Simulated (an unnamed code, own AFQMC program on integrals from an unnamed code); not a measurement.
# Ga2GeH (quartet): quantum Monte Carlo beside coupled cluster at scale of all distances = 1.140, cc-pVDZ, part 2 of 2

unnamed code, Gaussian basis, and an in-house AFQMC program on its integrals; all values are calculated; cc-pVDZ, frozen cores. Earlier steps stand in the parts before.

### 9 CCSDT(Q) on UHF

File in.yaml:

```yaml
crystal:
  periodic: [false, false, false]
  atoms:
    - {symbol: Ga, position_ang: [0.000006, -0.267025, 2.584594]}
    - {symbol: Ga, position_ang: [0.000003, -0.589706, -0.391337]}
    - {symbol: Ge, position_ang: [0.000006, -0.241304, -3.153831]}
    - {symbol: H, position_ang: [-0.000015, 1.098035, 0.960573]}
basis:
  gaussian: {orbitals: cc-pVDZ}
magnetization: {spin_polarized: true, initial_magnetization: 3}
correlation: {method: ccsdt_q, electrons: outside_noble_gas}
```

On the command line:

```bash
dft run in.yaml --threads 1 --pin off --events-out ev --progress --plain --max-ram 1382MiB
```

Log, shortened:

```text
Functional definition: HF
  name "HF"
  cite "Fock, Z. Phys. 61, 126 (1930) doi:10.1007/BF01340294"
  parent pbe
[...]
1722 factors; integrals over basis functions are off by at most 2.4e-7 eV
[...]
mean field -161153.76239982 eV, -5922.2915342499 hartree, gradient 1.8e-6 eV, S^2 3.809631; 12 other end points of the search recorded, 0 dependent functions left out
determinant -161153.76239982 eV, -5922.2915342499 hartree, with singles and doubles -161159.02602987 eV, -5922.4849690864 hartree
determinant -161152.69869314 eV, -5922.2524437505 hartree, with singles and doubles -161157.95105698 eV, -5922.4454645615 hartree
determinant -161152.28233848 eV, -5922.2371429990 hartree, with singles and doubles -161157.55299836 eV, -5922.4308361768 hartree
determinant -161151.73565259 eV, -5922.2170526629 hartree, with singles and doubles -161156.89520402 eV, -5922.4066626809 hartree
determinant -161151.72803382 eV, -5922.2167726782 hartree, with singles and doubles -161156.59565160 eV, -5922.3956543324 hartree
determinant -161151.02193001 eV, -5922.1908238421 hartree, with singles and doubles -161156.23087887 eV, -5922.3822491818 hartree
42 core orbitals not correlated: weight in the atoms' cores, before any rotation towards them, 1.000 or more for the frozen orbitals, at most 0.000 for the correlated occupied ones
reference -161153.76239982 eV, -5922.2915342499 hartree; 7, 4 occupied and 37, 40 virtual orbitals, 1722 factors
second order -4.02236772 eV of doubles, -0.00000000 eV of singles
cycle   1  -4.84022960 eV  change   -8.2e-1 eV  update   1.1e-1
[...]
cycle  25  -5.55408007 eV  change    3.4e-7 eV  update   1.1e-6
perturbative correction -0.02041093 eV, -0.0007500878 hartree
Total energy: -161159.33689082 eV, -5922.4963930158 hartree
```

Run time: 2.1 min. Hardware: 1 thread of Intel Xeon 6975P-C (Granite Rapids), shared host; peak memory 0.65 GiB.

From the report: ⟨S²⟩ of the determinant 3.810 (pure quartet: 3.75); correlation -5.5745 eV; T1 0.048; largest double amplitude 0.06.

### 10 Phaseless AFQMC, CISD trial on UHF

It reads the integrals that the CCSD(T) run on this determinant wrote.

On the command line:

```bash
afqmc ham --method phaseless --trial cisd --walkers 60 --populations 1 --least-time 40 --time-step 0.005 --steps-per-block 50 --equilibration-blocks 28 --max-blocks 300 --target-error 0.0004 --factor-cut 1e-05 --start spin_pure --seed 3495 --release-times 0.24,0.51,0.99,1.62,2.4 --release-step 0.03 --release-every 4 --taylor-order 6
```

Log:

```text
orbitals 44  electrons 7 4  factors 343 of 1013
reference energy -5922.29153149 Eh
CCSD correlation -0.19355164 Eh in 16 cycles, weight of the determinant in the CISD state 0.8010
energy of the start -5922.483022 Eh
 block  time / (1/Eh)  mean weight  energy / Eh
     1     0.250  1.0007  -5922.480139
     2     0.500  1.0004  -5922.480184
     3     0.750  1.0009  -5922.481133
     4     1.000  0.9995  -5922.483563
     5     1.250  0.9991  -5922.484692
     6     1.500  0.9999  -5922.485988
     7     1.750  0.9993  -5922.486550
     8     2.000  0.9995  -5922.488010
     9     2.250  1.0005  -5922.486911
    10     2.500  1.0005  -5922.489594
    17     4.250  1.0004  -5922.495482
    25     6.250  0.9976  -5922.489501
    33     8.250  1.0014  -5922.491908
    41    10.250  1.0005  -5922.491110
    49    12.250  1.0000  -5922.492225
    57    14.250  1.0003  -5922.501200
    65    16.250  0.9979  -5922.496932
    73    18.250  0.9981  -5922.496643
    81    20.250  1.0019  -5922.498616
    89    22.250  1.0006  -5922.491592
    97    24.250  0.9957  -5922.499822
   105    26.250  1.0017  -5922.496912
   113    28.250  1.0012  -5922.495227
   121    30.250  1.0013  -5922.497656
   129    32.250  0.9992  -5922.491914
   137    34.250  1.0007  -5922.502038
   145    36.250  0.9992  -5922.493720
   153    38.250  0.9999  -5922.491262
   161    40.250  1.0002  -5922.494374
   169    42.250  0.9994  -5922.495145
   177    44.250  1.0001  -5922.492287
   185    46.250  0.9984  -5922.502968
   193    48.250  0.9849  -5922.499433
   201    50.250  1.0007  -5922.499655
   209    52.250  0.9981  -5922.491736
   217    54.250  0.9991  -5922.498714
   225    56.250  1.0004  -5922.489494
   233    58.250  0.9974  -5922.494767
   241    60.250  0.9992  -5922.485433
   249    62.250  0.9989  -5922.493462
   257    64.250  0.9995  -5922.495178
   265    66.250  0.9994  -5922.493191
   273    68.250  1.0008  -5922.489449
   281    70.250  0.9969  -5922.504535
   289    72.250  0.9995  -5922.501479
   297    74.250  1.0017  -5922.496836
   305    76.250  0.9996  -5922.504692
   313    78.250  0.9992  -5922.500774
   321    80.250  0.9982  -5922.511196
blocks merged  error / Eh  count
     1  0.000314  300
     2  0.000413  150
     4  0.000534  75
     8  0.000641  37
    16  0.000803  18
    32  0.000977  9
released: time / (1/Eh)  energy / Eh  error  mean overlap
  0.24  -5922.495977  0.000638  1.0023
  0.51  -5922.496297  0.000731  1.0030
  0.99  -5922.495878  0.000764  1.0080
  1.62  -5922.496544  0.000897  0.9980
  2.40  -5922.496403  0.001048  0.9933
energy -5922.496440 +/- 0.000803 Eh
```

Hardware: 1 thread of Intel Xeon 6975P-C (Granite Rapids), shared host.

Energy -161159.3382 ± 0.0218 eV. The run doesn't count as converged. Caveats: constraint bias not in the error; error not settled; error above the target. The error still grows with block length (0.0174 to 0.0266 eV), so the bar may be too small.

### 11 Phaseless AFQMC, single-determinant trial on UHF

It reads the integrals that the CCSD(T) run on this determinant wrote.

On the command line:

```bash
afqmc ham --method phaseless --trial hf --walkers 120 --populations 1 --least-time 40 --time-step 0.005 --steps-per-block 20 --equilibration-blocks 112 --max-blocks 600 --target-error 0.0012000000000000001 --factor-cut 1e-05 --start spin_pure --seed 4027 --taylor-order 6
```

Log:

```text
orbitals 44  electrons 7 4  factors 343 of 1013
reference energy -5922.29153149 Eh
CCSD correlation -0.19355164 Eh in 16 cycles, weight of the determinant in the CISD state 0.8010
energy of the start -5922.292217 Eh
 block  time / (1/Eh)  mean weight  energy / Eh
     1     0.100  0.9992  -5922.314811
     2     0.200  0.9999  -5922.335143
     3     0.300  1.0007  -5922.350993
     4     0.400  1.0015  -5922.364518
     5     0.500  1.0005  -5922.379645
     6     0.600  1.0006  -5922.389540
     7     0.700  1.0011  -5922.399192
     8     0.800  0.9998  -5922.405716
     9     0.900  0.9994  -5922.413166
    10     1.000  1.0008  -5922.415902
    18     1.800  0.9981  -5922.451175
    35     3.500  0.9991  -5922.459353
    52     5.200  1.0006  -5922.483713
    69     6.900  0.9995  -5922.492076
    86     8.600  0.9990  -5922.502674
   103    10.300  1.0005  -5922.511010
   120    12.000  1.0000  -5922.502122
   137    13.700  0.9998  -5922.503558
   154    15.400  0.9985  -5922.477983
   171    17.100  1.0002  -5922.493874
   188    18.800  0.9999  -5922.496405
   205    20.500  1.0006  -5922.495740
   222    22.200  1.0000  -5922.506116
   239    23.900  1.0000  -5922.484619
   256    25.600  1.0005  -5922.494384
   273    27.300  1.0006  -5922.491284
   290    29.000  0.9998  -5922.509619
   307    30.700  1.0006  -5922.486975
   324    32.400  1.0003  -5922.492936
   341    34.100  1.0002  -5922.493788
   358    35.800  0.9995  -5922.474270
   375    37.500  1.0007  -5922.483445
   392    39.200  1.0008  -5922.512873
   409    40.900  1.0001  -5922.472624
   426    42.600  1.0009  -5922.481906
   443    44.300  1.0000  -5922.483128
   460    46.000  1.0002  -5922.493784
   477    47.700  0.9990  -5922.499869
   494    49.400  0.9993  -5922.495643
   511    51.100  0.9999  -5922.495731
   528    52.800  0.9995  -5922.486263
   545    54.500  1.0004  -5922.488746
   562    56.200  1.0008  -5922.486905
   579    57.900  1.0006  -5922.477431
   596    59.600  1.0002  -5922.489338
   613    61.300  1.0011  -5922.492426
   630    63.000  0.9996  -5922.489061
   647    64.700  0.9999  -5922.496240
   664    66.400  0.9997  -5922.492690
   681    68.100  1.0011  -5922.479908
   698    69.800  1.0001  -5922.497977
blocks merged  error / Eh  count
     1  0.000498  600
     2  0.000682  300
     4  0.000918  150
     8  0.001198  75
    16  0.001520  37
    32  0.001395  18
    64  0.001259  9
energy -5922.492305 +/- 0.001520 Eh
```

Energy -161159.2257 ± 0.0414 eV. Caveats: constraint bias not in the error.

### 12 Free-projection AFQMC, CISD trial on UHF

It reads the integrals that the CCSD(T) run on this determinant wrote.

On the command line:

```bash
afqmc ham --method free --trial cisd --walkers 60 --time-step 0.03 --max-blocks 80 --target-error 0.0004 --factor-cut 1e-05 --seed 7500 --times 0,0.21,0.42,0.81,1.2,1.8,2.4,3 --taylor-order 8
```

Log:

```text
orbitals 44  electrons 7 4  factors 343 of 1013
reference energy -5922.29153149 Eh
CCSD correlation -0.19355164 Eh in 16 cycles, weight of the determinant in the CISD state 0.8010
repeat  energy at the last time / Eh  error
    10  -5922.496185  0.000749
    20  -5922.495322  0.000809
    30  -5922.495116  0.000621
    40  -5922.495384  0.000564
    50  -5922.494987  0.000526
    60  -5922.494880  0.000453
    70  -5922.494914  0.000404
time / (1/Eh)  energy / Eh  error  mean overlap
  0.00  -5922.484879  0.000186  1.2469
  0.21  -5922.487444  0.000183  1.2439
  0.42  -5922.489119  0.000195  1.2511
  0.81  -5922.491366  0.000242  1.2526
  1.20  -5922.492877  0.000277  1.2389
  1.80  -5922.493843  0.000322  1.2579
  2.40  -5922.494257  0.000390  1.2875
  3.00  -5922.494925  0.000398  1.2849
energy -5922.494925 +/- 0.000398 Eh
```

Energy -161159.2969 ± 0.0108 eV. The run doesn't count as converged. Caveats: remainder of the start not in the error; start not forgotten.

### 13 AFQMC on the ladder

On the UHF determinant, counted from CCSDT(Q) (a yardstick, not exact):

```
                                                             level   energy (eV)  from CCSDT(Q) (kJ/mol)  statistical error (kJ/mol)
                                                                HF  -161153.7623                  +537.9                                     
                                                               MP2  -161157.7847                  +149.8                                     
                                                              CCSD  -161159.0291                   +29.7                                     
                                                           CCSD(T)  -161159.2481                    +8.6                                     
                                                          CCSDT(Q)  -161159.3369                     0.0                                     
Phaseless AFQMC, single-determinant trial, step 0.005, 120 walkers  -161159.2257                   +10.7                         4.0
```

The functionals' totals stand on their own zeros and serve differences with other points: PBE -161261.472 eV; r2SCAN -161284.417 eV; PBE0 -161264.702 eV; B3LYP -161289.830 eV; wB97M-V -161276.641 eV; B2PLYP -161251.505 eV.

### 14 Outcome

The summary covers parts 1 to 2.

| quantity | value |
| --- | --- |
| CCSD(T) on UHF from CCSDT(Q) | +8.6 kJ/mol |
| Phaseless AFQMC, single-determinant trial on UHF from CCSDT(Q) | +10.7 ± 4.0 kJ/mol |

In words: Error bars are statistical and leave out the constraint, the time step and what remains of the start.
